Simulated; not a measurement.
# SnH₂ (triplet): correlated methods under varied settings at scale of all distances = 1.989, part 2 of 2

Gaussian basis; the settings change from run to run. Earlier steps stand in the parts before.

**7. CCSD on UHF/def2-SVPD**

Input file in.yaml:

```yaml
crystal:
  periodic: [false, false, false]
  atoms:
    - {symbol: Sn, position_ang: [0.000000, -0.028624, 0.000000]}
    - {symbol: H, position_ang: [0.000000, 1.685584, -2.949196]}
    - {symbol: H, position_ang: [0.000000, 1.685584, 2.949196]}
basis:
  gaussian: {orbitals: def2-SVPD, point_charges: [{charge: 0.50, position_ang: [4.787, -0.570, -0.139]}]}
magnetization: {spin_polarized: true, initial_magnetization: 2}
correlation: {method: ccsd, electrons: all}
scf: {omitted_lower_state_checks: [cluster_reference]}
```

The run is started by

```console
dft run in.yaml --threads 1 --pin off --events-out ev --progress --plain --max-ram 2393MiB
```

The log of the run (excerpt; [...] marks lines left out):

```text
Functional definition: HF
  name "HF"
  cite "Fock, Z. Phys. 61, 126 (1930) doi:10.1007/BF01340294"
  parent pbe
[...]
584 factors; integrals over basis functions are off by at most 2.0e-4 eV
[...]
mean field -5832.48401256 eV, -214.3398340620 hartree, gradient 8.9e-6 eV, S^2 2.958124; 13 other end points of the search recorded, 0 dependent functions left out
reference -5832.48401256 eV, -214.3398340620 hartree; 13, 11 occupied and 35, 37 virtual orbitals, 584 factors
second order -2.15344808 eV of doubles, -0.00000000 eV of singles
cycle   1  -2.40785185 eV  change   -2.5e-1 eV  update   5.6e-2
[...]
cycle  29  -2.59648066 eV  change    4.2e-6 eV  update   1.7e-5
Total energy: -5835.08049322 eV, -214.4352529662 hartree
Checks for a lower state left out: cluster_reference
```

It took 8.5 s on 1 thread of Arm Neoverse V2, shared host.

From the report: ⟨S²⟩ of the determinant 2.958 (pure triplet: 2.00); correlation -2.5965 eV; T1 0.025; largest double amplitude 0.07. The determinant is far from a pure spin state, so its energy mixes those of several spin states (harmless only where they are near-degenerate, as at dissociation).

**8. BCCD(T) on UHF/def2-SVP**

Input file in.yaml:

```yaml
crystal:
  periodic: [false, false, false]
  atoms:
    - {symbol: Sn, position_ang: [0.000000, -0.028624, 0.000000]}
    - {symbol: H, position_ang: [0.000000, 1.685584, -2.949196]}
    - {symbol: H, position_ang: [0.000000, 1.685584, 2.949196]}
basis:
  gaussian: {orbitals: def2-SVP}
magnetization: {spin_polarized: true, initial_magnetization: 2}
correlation: {method: bccd_t, electrons: all, diis_vectors: 2}
```

The command is unchanged.

The log of the run (excerpt; [...] marks lines left out):

```text
Functional definition: HF
  name "HF"
  cite "Fock, Z. Phys. 61, 126 (1930) doi:10.1007/BF01340294"
  parent pbe
[...]
448 factors; integrals over basis functions are off by at most 1.6e-4 eV
[...]
mean field -5832.39508347 eV, -214.3365659782 hartree, gradient 4.1e-6 eV, S^2 2.953703; 30 other end points of the search recorded, 0 dependent functions left out
determinant -5832.39508347 eV, -214.3365659782 hartree, with singles and doubles -5834.79667410 eV, -214.4248228059 hartree
determinant -5832.26365970 eV, -214.3317362436 hartree, with singles and doubles -5834.67645207 eV, -214.4204047277 hartree
determinant -5832.21121244 eV, -214.3298088424 hartree, with singles and doubles -5834.58690079 eV, -214.4171137790 hartree
determinant -5832.08605962 eV, -214.3252095612 hartree, with singles and doubles -5834.55719713 eV, -214.4160221895 hartree
[...]
determinant -5832.21121244 eV, -214.3298088424 hartree, with singles and doubles -5834.60290888 eV, -214.4177020653 hartree
determinant -5832.08605962 eV, -214.3252095612 hartree, with singles and doubles -5834.64632058 eV, -214.4192974161 hartree
determinant -5832.01482799 eV, -214.3225918470 hartree, with singles and doubles -5834.55183673 eV, -214.4158251984 hartree
determinant -5832.01061071 eV, -214.3224368648 hartree, with singles and doubles -5834.49641865 eV, -214.4137886215 hartree
determinant -5831.89996555 eV, -214.3183707300 hartree, with singles and doubles -5834.33958629 eV, -214.4080251386 hartree
reference -5832.39508347 eV, -214.3365659782 hartree; 13, 11 occupied and 23, 25 virtual orbitals, 448 factors
second order -2.02060701 eV of doubles, -0.00000000 eV of singles
cycle   1  -2.44477159 eV  change   -2.0e-3 eV  update   1.4e-2
[...]
cycle  30  -2.43701521 eV  change    1.1e-5 eV  update   2.8e-5
perturbative correction -0.07818207 eV, -0.0028731380 hartree
Total energy: -5834.91028075 eV, -214.4289977733 hartree
```

It took 41 s on 1 thread of Arm Neoverse V2, shared host.

From the report: ⟨S²⟩ of the determinant 2.954 (pure triplet: 2.00); correlation -2.5152 eV; largest double amplitude 0.12. The determinant is far from a pure spin state, so its energy mixes those of several spin states (harmless only where they are near-degenerate, as at dissociation).

**9. BCCD on UHF/def2-SVP**

in.yaml: that of step 8 with these lines changed.

```diff
@@ -9,2 +9,4 @@
 magnetization: {spin_polarized: true, initial_magnetization: 2}
-correlation: {method: bccd_t, electrons: all, diis_vectors: 2}
+correlation: {method: bccd, electrons: outside_noble_gas}
+accuracy: high
+output: {forces: true}
```

Same command.

The log of the run (excerpt; [...] marks lines left out):

```text
Functional definition: HF
  name "HF"
  cite "Fock, Z. Phys. 61, 126 (1930) doi:10.1007/BF01340294"
  parent pbe
[...]
761 factors; integrals over basis functions are off by at most 3.1e-9 eV
[...]
mean field -5832.39509388 eV, -214.3365663607 hartree, gradient 8.8e-8 eV, S^2 2.953702; 30 other end points of the search recorded, 0 dependent functions left out
determinant -5832.39509388 eV, -214.3365663607 hartree, with singles and doubles -5833.75384103 eV, -214.3864993974 hartree
determinant -5832.26368380 eV, -214.3317371295 hartree, with singles and doubles -5833.63623048 eV, -214.3821772894 hartree
determinant -5832.21123688 eV, -214.3298097405 hartree, with singles and doubles -5833.54310064 eV, -214.3787548311 hartree
determinant -5832.08606919 eV, -214.3252099128 hartree, with singles and doubles -5833.51971334 eV, -214.3778953636 hartree
[...]
9 core orbitals not correlated: weight in the atoms' cores, before any rotation towards them, 1.000 or more for the frozen orbitals, at most 0.000 for the correlated occupied ones
reference -5832.39509388 eV, -214.3365663607 hartree; 4, 2 occupied and 23, 25 virtual orbitals, 761 factors
second order -0.96325914 eV of doubles, -0.00000000 eV of singles
cycle   1  -1.39769200 eV  change   -7.2e-3 eV  update   1.6e-2
[...]
cycle  63  -1.38927678 eV  change   2.2e-10 eV  update  3.2e-10
[...]
WARN: the results are in doubt because the forces break the atoms' symmetry
Total energy: -5833.78437066 eV, -214.3876213406 hartree
Atom 0 at     0.000000    -0.028624     0.000000 Å, force    -0.000000     0.159302    -0.313853 eV/Å
Atom 1 at     0.000000     1.685584    -2.949196 Å, force     0.000000    -0.170864     0.329521 eV/Å
Atom 2 at     0.000000     1.685584     2.949196 Å, force     0.000000     0.011562    -0.015668 eV/Å
Dipole moment:    -0.000000    -0.074545     0.155136 e Å
In doubt: the forces break the atoms' symmetry
```

Wall time 18 s (1 thread of Arm Neoverse V2, shared host).

From the report: ⟨S²⟩ of the determinant 2.954 (pure triplet: 2.00); correlation -1.3893 eV; largest double amplitude 0.13. The determinant is far from a pure spin state, so its energy mixes those of several spin states (harmless only where they are near-degenerate, as at dissociation). The program marks this result as in doubt; its last lines say why.

**10. CCSD on UHF/def2-SVP**

in.yaml: that of step 9 with these lines changed.

```diff
@@ -9,3 +9,4 @@
 magnetization: {spin_polarized: true, initial_magnetization: 2}
-correlation: {method: bccd, electrons: outside_noble_gas}
+hamiltonian: {pseudopotentials: {relativity: none}}
+correlation: {method: ccsd, electrons: all, diis_vectors: 4}
 accuracy: high
```

Same command.

The log of the run (excerpt; [...] marks lines left out):

```text
Functional definition: HF
  name "HF"
  cite "Fock, Z. Phys. 61, 126 (1930) doi:10.1007/BF01340294"
  parent pbe
[...]
761 factors; integrals over basis functions are off by at most 3.1e-9 eV
[...]
mean field -5832.39509388 eV, -214.3365663607 hartree, gradient 8.8e-8 eV, S^2 2.953702; 30 other end points of the search recorded, 0 dependent functions left out
determinant -5832.39509388 eV, -214.3365663607 hartree, with singles and doubles -5834.79838787 eV, -214.4248857858 hartree
determinant -5832.26368380 eV, -214.3317371295 hartree, with singles and doubles -5834.67839313 eV, -214.4204760606 hartree
determinant -5832.21123688 eV, -214.3298097405 hartree, with singles and doubles -5834.58715809 eV, -214.4171232347 hartree
determinant -5832.08606919 eV, -214.3252099128 hartree, with singles and doubles -5834.55701985 eV, -214.4160156747 hartree
[...]
determinant -5831.89998285 eV, -214.3183713658 hartree, with singles and doubles -5834.33960843 eV, -214.4080259525 hartree
determinant -5830.58633623 eV, -214.2700957430 hartree, with singles and doubles -5834.66196501 eV, -214.4198723383 hartree
reference -5832.39509388 eV, -214.3365663607 hartree; 13, 11 occupied and 23, 25 virtual orbitals, 761 factors
second order -2.02061613 eV of doubles, -0.00000000 eV of singles
cycle   1  -2.44277206 eV  change   -8.4e-7 eV  update   6.5e-6
[...]
cycle  54  -2.44276742 eV  change   3.2e-10 eV  update   2.7e-9
[...]
WARN: the results are in doubt because the forces break the atoms' symmetry
Total energy: -5834.83786130 eV, -214.4263364077 hartree
Atom 0 at     0.000000    -0.028624     0.000000 Å, force    -0.000000     0.157813    -0.302379 eV/Å
Atom 1 at     0.000000     1.685584    -2.949196 Å, force     0.000000    -0.166785     0.322375 eV/Å
Atom 2 at     0.000000     1.685584     2.949196 Å, force     0.000000     0.008972    -0.019996 eV/Å
Dipole moment:    -0.000000    -0.071373     0.149992 e Å
In doubt: the forces break the atoms' symmetry
```

Run time: 80 s. Hardware: 1 thread of Arm Neoverse V2, shared host.

From the report: ⟨S²⟩ of the determinant 2.954 (pure triplet: 2.00); correlation -2.4428 eV; T1 0.020; largest double amplitude 0.13. The determinant is far from a pure spin state, so its energy mixes those of several spin states (harmless only where they are near-degenerate, as at dissociation). Mind the lines of doubt at the end of the log.

**11. All runs side by side**

Where basis and cores are those of an earlier FCI/def2-SVP run (-5833.9200 eV), and the state is the same kind, the miss against it is given. † marks a result that the program doubts.

```csv
level,correlated,functions,energy (eV),from FCI (meV),time
HF/def2-SVP,,36,-5832.3951,1524.9,1.7 s
MP2 on UHF/def2-mTZVP †,all,42,-5836.1731,,4.5 s
MP2 on ROHF/def2-TZVP,outside noble gas,62,-5832.5167,,5 s
"NEVPT4(SD)(4,3)/def2-SVP †",outside noble gas,36,-5833.0434,876.6,3.2 s
BCCD on ROHF/def2-SVP †,valence,36,-5834.3944,,19 s
CCSD on UHF/def2-SVPD (beside a point charge),all,48,-5835.0805,,8.5 s
BCCD(T) on UHF/def2-SVP,all,36,-5834.9103,,41 s
BCCD on UHF/def2-SVP †,outside noble gas,36,-5833.7844,135.6,18 s
CCSD on UHF/def2-SVP †,all,36,-5834.8379,,80 s
```

**12. Results**

The summary covers parts 1 to 2.

| quantity | value |
| --- | --- |
| runs | 9 |
| quickest | HF/def2-SVP, 1.7 s |
| slowest | CCSD on UHF/def2-SVP †, 80 s |

In words: Total energies in different bases, with other cores or another treatment of relativity can't be set against each other. CCSD on UHF/def2-SVP † took 48 times as long as HF/def2-SVP; the jobs differ in more than the method. Among the correlated runs with a miss given, it spans +136 to +877 meV. Hartree-Fock, CASSCF and CASCI lack dynamic correlation by design.
